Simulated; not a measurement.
# NbRh: stress in a strained cell, part 2 of 2

NbRh is deformed so: zz strain of -2 %. What stress and forces result, by LAPW, PAW and all-electron datasets made for the crystal?

DFT PBEsol; a database cell (COD). «Crystal datasets» are all-electron PAW datasets made for this crystal. Earlier steps stand in the parts before.

**5. All-electron PAW on datasets made for the crystal**

File input.yaml:

```yaml
crystal:
  lattice:
    - [2.842, 0.0, 0.0]
    - [0.0, 2.842, 0.0]
    - [0.0, 0.0, 3.73282]
  atoms:
    - { symbol: Nb, position: [0.0, 0.0, 0.0] }
    - { symbol: Rh, position: [0.5, 0.5, 0.5] }
kpoints:
  mp_grid: { grid: [14, 14, 11] }
scf:
  occupations: { method: fermi_dirac, width: 0.05 }
hamiltonian:
  xc: pbesol
  pseudopotentials: { kind: all_electron, datasets: crystal }
output:
  forces: true
  stress: true
  eigenvalues: true
  efg: { contact_densities: true }
```

The run is started by

```console
dft run input.yaml --threads 1 --pin off --max-ram 3072MiB --backend cpu --events-out ev --progress --plain --runs-dir out
```

The log of the run:

```text
hamiltonian.pseudopotentials.datasets: crystal makes datasets for this crystal and solves the spheres of its atoms anew in each pass: cutoff 280.0 eV, the density's 1120.0 eV; for an error of 0.50 meV an atom under PBE, 1.0 meV for the cell; an energy difference from a run of another recipe may be off by several times the error for the cell, under r2SCAN by more, where some 0.1 meV an atom stays at smaller errors; Nb in spheres of 1.365 Å, 13 of its electrons in bands; Rh in spheres of 1.376 Å, 9 of its electrons in bands, 8 on its site; only band paths and densities of states list, in semicore columns, the levels of the semicore shells that are solved separately: 4s of Rh, 4p of Rh
band count auto-derived: 17 (N_el = 22.0; filled up to band 11; 15 by the electrons, moments and atoms)
Nb, Rh: output.efg is read without spin–orbit coupling, which moves field gradients at and beside such atoms by some per cent and up to a factor of two; PAW files take it under magnetization.noncollinear and magnetization.spin_orbit
Engine: dft
Pseudopotentials: kind: all_electron
Pseudopotential: Nb, paw, valence charge 13, recommended cutoff 280 eV (normal), Koelling and Harmon's equation, gaussian nucleus
Pseudopotential: Rh, paw, valence charge 17, recommended cutoff 280 eV (normal), Koelling and Harmon's equation, gaussian nucleus
Functional definition: PBEsol
  exchange = pbesol_x
  correlation = pbesol_c
Crystal: 2 atoms, lattice volume = 30.150 Å³
Basis set: ecut = 280 eV, 311 PW (Γ), exchange–correlation on 32×32×48 points (8 copies of the dense FFT grid, shifted against one another)
Bands: 17, of which v1, the nominal top of the filled ones, is band 11 counted from 1 (10 counted from 0)
Symmetry: 16 space group operations
Space group: P4/mmm (ITA 123), of the structure as read, at distance tolerance 3.1e-5 Å
k-points: 216 of 2156
Non-local potential: Nb, projectors of the file, l = 0: 2, l = 1: 2, l = 2: 2
Non-local potential: Rh, projectors of the file, l = 0: 1, l = 1: 1, l = 2: 2
PAW form: soft (Blöchl's): semilocal exchange-correlation on the pseudo side does not see the compensation charge
PAW one-centre angular grid: Nb, 590 points (default); XC on its mesh's 1887 points in the sphere
PAW one-centre angular grid: Rh, 590 points (default); XC on its mesh's 1879 points in the sphere
Initial density: superposition of atomic densities (neutral atoms: chi_scale 0, normalization atom)
Initial wavefunctions: pseudopotential atomic-orbital guess
Functional: x = pbesol(κ = 0.804, μ = 0.12345679012345678), c = pbesol(β = 0.046)
iter 1 solved again at ethr=1.80e-2 eV; its pass at ethr=1.00e-1 eV (dr2=3.96e0 eV) is discarded
SCF iter   1: F=—  HF=-234014.179774 eV  |F-HF|=—  |Δ(HF+E_count)|=         —  Δρ=1.17e-1  dr2=4.06e0  ethr=1.80e-2  ⟨swp⟩=2.0  Hψ=19581  notcnv=0
preconditioner: auto → none  [metal: Δε(μ)=0.004 eV  Ē_g=7.915 eV  σ=0.050 eV  W_gap=0.02  n_scr=6 (ndim 8)  ℏωp=25.3 eV  f_vac=0.000  D(μ)=1.65/eV (n_scr^D=18)  sad-step TF]
SCF iter   2: F=—  HF=-234013.414046 eV  |F-HF|=—  |Δ(HF+E_count)|=   7.66e-1  Δρ=6.31e-2  dr2=1.31e0  ethr=1.80e-2  ⟨swp⟩=2.0  Hψ=7345  notcnv=0
SCF iter   3: F=—  HF=-234013.423250 eV  |F-HF|=—  |Δ(HF+E_count)|=   9.20e-3  Δρ=9.44e-2  dr2=5.19e0  ethr=5.95e-3  ⟨swp⟩=3.3  Hψ=10499  notcnv=0  recentre
SCF iter   4: F=—  HF=-234012.881082 eV  |F-HF|=—  |Δ(HF+E_count)|=   5.42e-1  Δρ=2.18e-2  dr2=2.08e-1  ethr=5.95e-3  ⟨swp⟩=3.0  Hψ=8859  notcnv=0
iter 5 solved again at ethr=4.49e-5 eV; its pass at ethr=9.47e-4 eV (dr2=9.87e-3 eV) is discarded
SCF iter   5: F=—  HF=-234012.913055 eV  |F-HF|=—  |Δ(HF+E_count)|=   3.20e-2  Δρ=4.44e-3  dr2=9.76e-3  ethr=4.49e-5  ⟨swp⟩=2.1  Hψ=15732  notcnv=0  defer=1
SCF iter   6: F=—  HF=-234012.913500 eV  |F-HF|=—  |Δ(HF+E_count)|=   4.45e-4  Δρ=1.92e-3  dr2=1.19e-3  ethr=4.44e-5  ⟨swp⟩=2.9  Hψ=7611  notcnv=0  defer=1
SCF iter   7: F=—  HF=-234012.914407 eV  |F-HF|=—  |Δ(HF+E_count)|=   9.06e-4  Δρ=3.22e-4  dr2=1.65e-5  ethr=5.40e-6  ⟨swp⟩=2.9  Hψ=8645  notcnv=0
SCF iter   8: F=—  HF=-234012.914405 eV  |F-HF|=—  |Δ(HF+E_count)|=   1.36e-6  Δρ=1.84e-4  dr2=9.32e-6  ethr=7.52e-8  ⟨swp⟩=3.0  Hψ=7458  notcnv=0  defer=1
SCF iter   9: F=—  HF=-234012.914406 eV  |F-HF|=—  |Δ(HF+E_count)|=   7.83e-7  Δρ=9.70e-5  dr2=5.09e-6  ethr=4.24e-8  ⟨swp⟩=3.0  Hψ=6540  notcnv=0  defer=4
SCF iter  10: F=—  HF=-234012.914406 eV  |F-HF|=—  |Δ(HF+E_count)|=   5.63e-7  Δρ=1.40e-5  dr2=1.06e-7  ethr=2.31e-8  ⟨swp⟩=2.5  Hψ=6236  notcnv=0  defer=3
SCF iter  11: F=-234012.914406 eV  HF=-234012.914406 eV  |F-HF|=7.48e-9  |Δ(HF+E_count)|=   1.87e-8  Δρ=3.33e-6  dr2=7.67e-9  ethr=4.80e-10  ⟨swp⟩=3.0  Hψ=7389  notcnv=0  defer=4
SCF 1 converged in 11 iterations: F = -234012.914412 eV  dr2 = 7.67e-9
  Residual-converged pass: ⟨swp⟩=4.0  Hψ=8409  notcnv=0  max |occ|·‖R‖ = 5.3e-6 eV (tolerance 5.3e-6 eV)  dr2=9.59e-9  dr2_onsite=3.90e-9  max |Δocc| = 5.4e-9
SCF converged after 11 iterations
Free energy (F): -234012.914412 eV
Harris-Foulkes:  -234012.914412 eV  (|F-HF|=7.48e-9)
Internal energy: -234012.900837 eV  (E = F + TS)
E sigma→0 (E₀):  -234012.907624 eV
Entropy (-TS):   -0.013575 eV (-6.787 meV/atom)
Past the cutoff: the bands carry plane waves up to 1.75 times it, of which those up to 1.5 times it add -0.000337 eV an atom, each by itself; the spheres take 0.000186 eV an atom off the energy for waves past 1.75 times it
By the cutoff:   a pressure is off by up to 0.007 GPa (1.2 times the spheres' own share and the shells' term, over an atom's volume, and 0.004 GPa: a bound that held against runs at twice the plane waves)
Past the cutoffs: a stress includes 0.0040 GPa for waves and charges beyond them, in addition to the slope of what the spheres take
In the spheres:  the bands' charges fall short by 2.0e-7 e at most (sound up to 1e-3), those of shells solved beside the bands by 6.4e-7 e (sound up to 5e-4)
Fermi energy:    23.350165 eV
--- Per-component energies (eV) ---
  The terms above E_closure are by the made datasets' own strengths, without shells solved beside the bands.
--- Forces (eV/Å), atoms counted from 1 ---
  atom   1  Nb    -0.00000000     0.00000000     0.00000000
  atom   2  Rh     0.00000000    -0.00000000     0.00000000
  max |Σ_I F_I| component: 1.10e-29 eV/Å
--- Stress (GPa, compression-positive) ---
        2.697089       0.000000       0.000000
        0.000000       2.697089       0.000000
        0.000000       0.000000       8.680495
  P = ⅓ Tr σ = 4.6916 GPa (46.916 kbar)
  It holds what live shells' own plane waves past their cutoff add
--- PAW observables at the nuclei: V_zz in 10²¹ V/m², potentials from the cell's mean, atoms counted from 1 ---
  atom   1  Nb V_zz =    -1.371240   η = 0.0000   by run symmetry: allowed
            electrostatic potential = -6146.180993 V   contact ρ = 540107.733233 e/Å³
  atom   2  Rh V_zz =    +2.881721   η = 0.0000   by run symmetry: allowed
            electrostatic potential = -7026.849052 V   contact ρ = 788719.993875 e/Å³
--- Band table (eV; the first three rows and the last of 216) ---
  k-point 0: bands = ["-31.3920", "-7.5031", "-6.9709", "-6.9709", "16.0998", "17.6184", "18.1002", "20.9228", "20.9228", "22.4949", "22.5006", "24.6628", "27.6031", "27.6031", "27.7814"]
  k-point 1: bands = ["-31.3924", "-7.5130", "-6.9716", "-6.9716", "16.2290", "17.6985", "18.1528", "20.9686", "20.9686", "22.3880", "22.5099", "24.5335", "27.3758", "27.3758", "27.7470"]
  k-point 2: bands = ["-31.3937", "-7.5394", "-6.9734", "-6.9734", "16.6032", "17.9255", "18.3062", "21.1001", "21.1001", "22.0786", "22.5508", "24.1413", "26.8173", "26.8173", "27.0241"]
  k-point 215: bands = ["-31.1602", "-7.8483", "-7.8483", "-7.3803", "19.1096", "19.6683", "19.9504", "19.9504", "21.4279", "21.4279", "22.1176", "23.7950", "26.2326", "29.4000", "31.9593"]
```

Run time: 31 s. Hardware: 1 thread of Intel Xeon 6975P-C (Granite Rapids), shared host; peak memory 1.1 GiB.

Read from it: pressure 4.69 GPa; no gap; Vzz Nb1 -1.37 (η = 0.00), Rh2 2.88 (η = 0.00) (10²¹ V/m²).

**6. Side by side**

Stress (GPa, compression positive):

| method | xx | yy | zz | yz | xz | xy |
| --- | --- | --- | --- | --- | --- | --- |
| LAPW | 2.70 | 2.70 | 8.68 | 0.00 | 0.00 | 0.00 |
| PAW | 2.69 | 2.69 | 8.67 | 0.00 | 0.00 | 0.00 |
| crystal datasets | 2.70 | 2.70 | 8.68 | 0.00 | 0.00 | 0.00 |

| method | pressure (GPa) | Vzz Nb1 (10²¹ V/m²) | Vzz Rh2 (10²¹ V/m²) | SCF cycles, all passes |
| --- | --- | --- | --- | --- |
| LAPW | 4.69 | – | – | 11 |
| PAW | 4.68 | -1.40 | 2.87 | 6 |
| crystal datasets | 4.69 | -1.37 | 2.88 | 11 |

**7. Summary of results**

This closing draws on all 2 parts.

| quantity | value |
| --- | --- |
| pressure | LAPW 4.69, PAW 4.68, crystal datasets 4.69 GPa |
| largest shear or deviatoric stress (LAPW) | 3.99 GPa |

**Reading.** The largest part of the stress beyond the pressure is 3.99 GPa in size, in the zz component; the atoms are carried along and not relaxed. No run of the undeformed cell stands beside it, so the pressure holds what the given cell had before the change. PAW: stress within 0.01 GPa of LAPW. Crystal datasets: stress within 0.01 GPa of LAPW.
